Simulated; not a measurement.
# TiO2: scans of the energy surface, part 3 of 4

This session takes TiO2 and sets out to relax the cell, break the symmetry and see whether a relaxation comes back and disturb the structure and relax it again.

DFT r2SCAN, scalar-relativistic, plane waves, PAW.

## (4) Zero of the scan

input.yaml

```yaml
crystal:
  lattice:
    - [4.5967496913, 0.0, 0.0]
    - [0.0, 4.5967496913, 0.0]
    - [0.0, 0.0, 2.9536714158]
  atoms:
    - { symbol: Ti, position: [0.0, 0.0, 0.0] }
    - { symbol: Ti, position: [0.5, 0.5, 0.5] }
    - { symbol: O, position: [0.304611801, 0.304611801, 0.0] }
    - { symbol: O, position: [0.195388199, 0.804611801, 0.5] }
    - { symbol: O, position: [0.695388199, 0.695388199, 0.0] }
    - { symbol: O, position: [0.804611801, 0.195388199, 0.5] }
basis:
  ecutwfc: 500
kpoints:
  mp_grid: { grid: [6, 6, 8] }
hamiltonian:
  xc: r2scan
scf:
  occupations: { method: gaussian, width: 0.05 }
output:
  forces: true
  stress: true
  eigenvalues: true
  write_density: true
  write_potential: true
  elf: true
  volumetric_format: npy
```

Run with:

```bash
dft run input.yaml --threads 1 --pin off --max-ram 2560MiB --backend cpu --events-out ev --progress --plain --runs-dir out
```

Log:

```text
Warning: RAYON_NUM_THREADS=1 ignored (pool sized by the plan → 1); use --threads N
Engine: dft, x86_64-unknown-linux-gnu
Pseudopotentials: kind: paw
Pseudopotential: Ti, paw, valence charge 12, recommended cutoff 500 eV (meta_gga), Ti.paw
Pseudopotential: O, paw, valence charge 6, recommended cutoff 500 eV (meta_gga), O.paw
Functional definition: r2SCAN
  parameter k0 = 0.174
  parameter k1 = 0.065
  parameter a1 = 4.9479
  exchange = r2scan_x(k0 = k0, k1 = k1, a1 = a1)
  correlation = r2scan_c
Crystal: 6 atoms, lattice volume = 62.411 Å³
Basis set: ecut = 500 eV, 1559 PW (Γ), exchange–correlation on 144×144×96 points (64 copies of the dense FFT grid, shifted against one another)
Bands: 30, of which v1, the nominal top of the filled ones, is band 24 counted from 1 (23 counted from 0)
Symmetry: 16 space group operations
Space group: P42/mnm (ITA 136), of the structure as read, at distance tolerance 4.0e-5 Å
k-points: 50 of 288
Non-local potential: Ti, projectors of the file, l = 0: 3, l = 1: 2, l = 2: 3, l = 3: 1
Non-local potential: O, projectors of the file, l = 0: 2, l = 1: 2, l = 2: 1
PAW form: soft (Blöchl's): semilocal exchange-correlation on the pseudo side does not see the compensation charge
PAW frozen core: Ti, regenerated for the run's functional (the file was generated under x = pbe(κ = 0.804, μ = 0.2195149727645171), c = pbe(β = 0.06672455060314922))
PAW frozen core: O, regenerated for the run's functional (the file was generated under x = pbe(κ = 0.804, μ = 0.2195149727645171), c = pbe(β = 0.06672455060314922))
PAW one-centre angular grid: Ti, 590 points (default); XC on 160 Gauss nodes
PAW one-centre angular grid: O, 302 points (default); XC on 160 Gauss nodes
Initial density: superposition of atomic densities (neutral atoms: chi_scale 0, normalization atom), corrected by the library's trained network
Initial wavefunctions: pseudopotential atomic-orbital guess
Functional: x = r2scan, c = r2scan; τ floored in thin density (d = 2e-4 eV/Å³)
SCF iter   1: F=—  HF=-7292.562359 eV  |F-HF|=—  |Δ(HF+E_count)|=         —  Δρ=2.74e-2  dr2=5.49e-1  dr2_τ=3.85e-1  ethr=1.77e-3  ⟨swp⟩=5.3  Hψ=6022  notcnv=0
preconditioner: auto → Resta (q_TF=auto, 2.611 Å⁻¹)  ε∞=7.3  [insulator: Δε(μ)=2.735 eV  Ē_g=10.562 eV  σ=0.050 eV  W_gap=1.00  n_scr=18 (ndim 8)  ℏωp=26.6 eV  f_vac=0.017  D(μ)=0.00/eV (n_scr^D=0)  ε∞_Penn≈7.3]
SCF iter   2: F=—  HF=-7292.583491 eV  |F-HF|=—  |Δ(HF+E_count)|=   2.11e-2  Δρ=1.22e-2  dr2=4.43e-2  dr2_τ=2.81e-2  ethr=1.14e-3  ⟨swp⟩=3.0  Hψ=3292  notcnv=0  defer=78
SCF iter   3: F=—  HF=-7292.578062 eV  |F-HF|=—  |Δ(HF+E_count)|=   5.43e-3  Δρ=4.04e-3  dr2=6.08e-3  dr2_τ=5.38e-4  ethr=9.22e-5  ⟨swp⟩=2.0  Hψ=2444  notcnv=0  defer=78
SCF iter   4: F=—  HF=-7292.577853 eV  |F-HF|=—  |Δ(HF+E_count)|=   2.09e-4  Δρ=1.16e-3  dr2=4.21e-4  dr2_τ=1.06e-4  ethr=1.27e-5  ⟨swp⟩=2.0  Hψ=2235  notcnv=0  defer=78
SCF iter   5: F=—  HF=-7292.577924 eV  |F-HF|=—  |Δ(HF+E_count)|=   7.04e-5  Δρ=1.84e-4  dr2=2.34e-5  dr2_τ=1.50e-6  ethr=8.77e-7  ⟨swp⟩=2.2  Hψ=2155  notcnv=0  defer=78
SCF iter   6: F=—  HF=-7292.577926 eV  |F-HF|=—  |Δ(HF+E_count)|=   2.31e-6  Δρ=5.12e-5  dr2=2.22e-6  dr2_τ=1.13e-7  ethr=4.88e-8  ⟨swp⟩=2.0  Hψ=2633  notcnv=0  defer=78
SCF iter   7: F=—  HF=-7292.577926 eV  |F-HF|=—  |Δ(HF+E_count)|=   1.53e-8  Δρ=2.17e-5  dr2=3.45e-7  dr2_τ=1.68e-8  ethr=4.62e-9  ⟨swp⟩=2.1  Hψ=2054  notcnv=0  defer=78
SCF iter   8: F=-7292.577926 eV  HF=-7292.577926 eV  |F-HF|=2.87e-9  |Δ(HF+E_count)|=   3.00e-8  Δρ=2.77e-6  dr2=5.44e-9  dr2_τ=9.26e-11  ethr=2.08e-10  ⟨swp⟩=12.5  Hψ=9339  notcnv=0
SCF 1 converged in 8 iterations: F = -7292.577926 eV  dr2 = 5.44e-9
SCF converged after 8 iterations
Free energy (F): -7292.577926 eV
Harris-Foulkes:  -7292.577926 eV  (|F-HF|=2.87e-9)
Internal energy: -7292.577926 eV  (E = F + TS)
E sigma→0 (E₀):  -7292.577926 eV
Fermi energy:    9.918008 eV
--- Per-component energies (eV) ---
  E_band       = -440.823417
  E_kinetic    = 1251.133231
  E_local      = -3078.980862  (includes V_loc(G=0)·N_el)
  E_nonlocal   = 191.764494
  E_hartree    = 1170.367115
  E_xc         = -482.936418
  E_vxc        = -693.267788  (∫ρ·V_xc dr)
  E_paw        = -2747.306215  (= ΣΔE_a)
  E_vpaw       = -497.806152  (= ΣTr[D̂ρ^β])
  E_aug_tail   = 0.004760  (compensation charges beyond the density's cutoff)
  E_vtau       = 45.594650  (kinetic-family band-sum trace: ∫τ·v_τ [+ j·A + Jᵃ·Aᵃ] dr)
  E_ewald      = -3595.989352
  E_core_change = -0.634678  (= ΣΔE_core)
  E_smearing   = -0.000000  (= −TS)
  E_closure    = -0.000000  (closes the sum)
  Σ components = -7292.577926   (vs F -7292.577926, Δ=0.00e0)
--- Forces (eV/Å), atoms counted from 1 ---
  atom   1  Ti     0.00000000    -0.00000000     0.00000000
  atom   2  Ti     0.00000000     0.00000000     0.00000000
  atom   3  O     -0.00000796    -0.00000796     0.00000000
  atom   4  O      0.00000796    -0.00000796     0.00000000
  atom   5  O      0.00000796     0.00000796     0.00000000
  atom   6  O     -0.00000796     0.00000796     0.00000000
  max |Σ_I F_I| component: 2.17e-19 eV/Å
--- Stress (GPa, compression-positive) ---
       -0.001890       0.000000       0.000000
        0.000000      -0.001890       0.000000
        0.000000       0.000000       0.002326
  P = ⅓ Tr σ = -0.0005 GPa (-0.005 kbar)
--- Band table (eV; the first three rows and the last of 50) ---
  k-point 0: bands = ["-50.3504", "-50.3329", "-25.6029", "-25.6029", "-25.4250", "-25.4250", "-25.3775", "-25.3419", "-10.4398", "-9.2904", "-8.5319", "-8.5319", "2.9389", "3.3155", "3.8056", "4.8587", "4.8587", "6.1748", "6.1748", "6.7519", "8.0626", "8.3297", "8.3297", "8.8082", "11.0278", "11.3502", "11.5692", "11.6677", "11.6677", "13.5292"]
  k-point 1: bands = ["-50.3437", "-50.3276", "-25.5843", "-25.5843", "-25.4462", "-25.4220", "-25.4220", "-25.4143", "-10.2755", "-9.1965", "-8.6116", "-8.6116", "3.1660", "3.4869", "3.9896", "4.6941", "4.6941", "6.2928", "6.4892", "6.4892", "7.4441", "8.0281", "8.0281", "8.7214", "11.3938", "11.4733", "11.4865", "11.8566", "11.8566", "13.6221"]
  k-point 2: bands = ["-50.3273", "-50.3149", "-25.6084", "-25.5858", "-25.5370", "-25.5370", "-25.4165", "-25.4165", "-9.8522", "-8.9916", "-8.8029", "-8.8029", "3.7418", "3.9000", "4.5267", "4.5886", "4.5886", "5.3939", "6.2998", "6.9683", "6.9683", "7.2970", "7.2970", "8.3252", "11.3911", "11.7230", "12.0079", "12.2841", "12.2841", "13.2548"]
  k-point 49: bands = ["-50.3004", "-50.3004", "-25.8244", "-25.8244", "-25.4525", "-25.4525", "-25.4292", "-25.4292", "-9.1604", "-9.1604", "-8.8586", "-8.8586", "4.0056", "4.0056", "4.1417", "4.1417", "5.1642", "5.1642", "5.9745", "5.9745", "7.4949", "7.4949", "8.1020", "8.1020", "11.7508", "11.7508", "12.3816", "12.3816", "12.4178", "12.4178"]
```

It took 44 s on 1 thread of AMD EPYC (Zen 3), shared host; peak memory 0.53 GiB.

Density in a lattice plane of the grid's cell (edges 4.60 and 4.60 Å, at 0.000 of the third edge), which holds Ti and O.

Values in e/Å³, 12 rows by 12 columns:
```
7.35 4.39 0.70 0.12 0.06 0.04 0.07 0.16 0.28 0.36 0.88 4.55
1.34 0.70 0.21 0.10 0.06 0.07 0.20 0.69 1.56 1.47 0.77 0.88
0.16 0.12 0.10 0.08 0.07 0.11 0.45 2.30 5.75 4.97 1.47 0.36
0.08 0.06 0.06 0.07 0.07 0.14 0.54 2.74 6.56 5.75 1.56 0.28
0.05 0.04 0.07 0.11 0.14 0.16 0.37 1.22 2.74 2.30 0.69 0.16
0.04 0.07 0.20 0.45 0.54 0.37 0.26 0.37 0.54 0.45 0.20 0.07
0.05 0.16 0.69 2.30 2.74 1.22 0.37 0.16 0.14 0.11 0.07 0.04
0.08 0.28 1.56 5.75 6.56 2.74 0.54 0.14 0.07 0.07 0.06 0.06
0.16 0.36 1.47 4.97 5.75 2.30 0.45 0.11 0.07 0.08 0.10 0.12
1.34 0.88 0.77 1.47 1.56 0.69 0.20 0.07 0.06 0.10 0.21 0.70
7.35 4.55 0.88 0.36 0.28 0.16 0.07 0.04 0.06 0.12 0.70 4.39
9.95 7.35 1.34 0.16 0.08 0.05 0.04 0.05 0.08 0.16 1.34 7.35
```
Columns run along the first of these edges and rows up along the second, over one cell in 12 and 12 even steps from the bottom left corner. Atoms in the plane (fractional): Ti at (0.00, 0.00), O at (0.30, 0.30), O at (0.70, 0.70).

ELF in the same plane.

Ten even steps from ' ' (0.00) to '@' (0.83):
```
..--**##==..              ..::----::....==####--
**####++::              ..==**######++::::++####
**++==::              ..==##%%@@@@@@%%**--::==++
::....                --**%%@@@@@@@@@@@@##==....
                    ..==##@@@@%%##**%%@@@@##--..
                    ::++%%@@@@##==--**@@@@@@**::
                    ..==##@@@@%%**++##@@@@@@**::
              ........::++%%@@@@@@@@@@@@@@%%++::
        ..::--==--::....::++##@@@@@@@@@@%%**--..
    ..--++**##%%##**==::..::==**##%%##**++--..  
  ..--**%%@@@@@@@@@@##++::....::--==--::..      
  ::++%%@@@@@@@@@@@@@@%%++::........            
  ::**@@@@@@##++**%%@@@@##==..                  
  ::**@@@@@@**--==##@@@@%%++::                  
  ..--##@@@@%%**##%%@@@@##==..                  
::....==##@@@@@@@@@@@@%%**--                ....
**++==::--**%%@@@@@@%%##==..              ::==++
**####++::::++######**==..              ::++####
..--####==....::----::..              ..==##**--
  ..++##==..                          ..==##++..
```
Columns run along the first of these edges and rows up along the second, over one cell in 24 and 20 even steps from the bottom left corner. Atoms in the plane (fractional): Ti at (0.00, 0.00), O at (0.30, 0.30), O at (0.70, 0.70).

Both are smooth fields of the valence electrons: close to the nuclei they are not physical.

Outside the cores ELF peaks at 0.83 in the shell around O, 0.6 Å from O.

The reference gives a free energy of -7292.5779 eV, pressure 0.00 GPa, largest force 0.000 eV/Å and gap on the mesh 2.22 eV.

## (5) Breaking the symmetry

All atoms moved at random, sigma 0.05 Å a component. Displacements in the unstrained cell, with the mean shift removed:

```tsv
atom	ux (Å)	uy (Å)	uz (Å)
Ti1	-0.010	-0.001	0.026
Ti2	0.006	-0.001	-0.043
O3	-0.010	-0.025	0.067
O4	0.054	0.005	-0.083
O5	0.003	0.039	0.094
O6	-0.042	-0.016	-0.061
```

## (6) The disturbed cell, one point

input.yaml

```yaml
crystal:
  lattice:
    - [4.5967496913, 0.0, 0.0]
    - [0.0, 4.5967496913, 0.0]
    - [0.0, 0.0, 2.9536714158]
  atoms:
    - { symbol: Ti, position: [-0.00226698, -0.0003230602, 0.0087422145] }
    - { symbol: Ti, position: [0.5012197931, 0.4997858463, 0.4854417365] }
    - { symbol: O, position: [0.3024309938, 0.2992807088, 0.022719747] }
    - { symbol: O, position: [0.2072096408, 0.8056167126, 0.471906842] }
    - { symbol: O, position: [0.6960020856, 0.7038208728, 0.0318377294] }
    - { symbol: O, position: [0.7954044667, 0.1918189196, 0.4793517305] }
basis:
  ecutwfc: 500
kpoints:
  mp_grid: { grid: [6, 6, 8] }
hamiltonian:
  xc: r2scan
scf:
  occupations: { method: gaussian, width: 0.05 }
output:
  forces: true
  stress: true
  eigenvalues: true
```

Run with:

```bash
dft run input.yaml --threads 1 --pin off --max-ram 2560MiB --backend cpu --events-out ev --progress --plain --runs-dir out
```

Log (excerpt; [...] marks lines left out):

```text
Warning: RAYON_NUM_THREADS=1 ignored (pool sized by the plan → 1); use --threads N
[...]
[... 4 set-up lines as earlier in the session ...]
[...]
Crystal: 6 atoms, lattice volume = 62.411 Å³
[...]
  atom   3  O      0.15928276     0.48624868    -0.53227234
  atom   4  O     -0.68932674     0.18477583     0.73353919
  atom   5  O      0.04278958    -0.55314859    -0.87319982
  atom   6  O      0.53382660    -0.02303534     0.58465556
[...]
--- Stress (GPa, compression-positive) ---
        1.145769       0.300380      -0.505538
        0.300379       1.749907      -0.356063
       -0.505540      -0.356063       0.293825
  P = ⅓ Tr σ = 1.0632 GPa (10.632 kbar)
--- Band table (eV; the first three rows and the last of 148) ---
[...]
```

Wall time 3 min (1 thread of AMD EPYC (Zen 3), shared host); peak memory 0.61 GiB.

## (7) The disturbance

All atoms moved at random, sigma 0.1 Å a component. Displacements in the unstrained cell, with the mean shift removed:

```tsv
atom	ux (Å)	uy (Å)	uz (Å)
Ti1	0.013	-0.050	-0.113
Ti2	-0.163	0.091	-0.001
O3	0.047	0.028	0.127
O4	0.020	-0.153	-0.040
O5	0.094	0.029	0.015
O6	-0.011	0.055	0.011
```

(Part 3 of 4 ends here.)
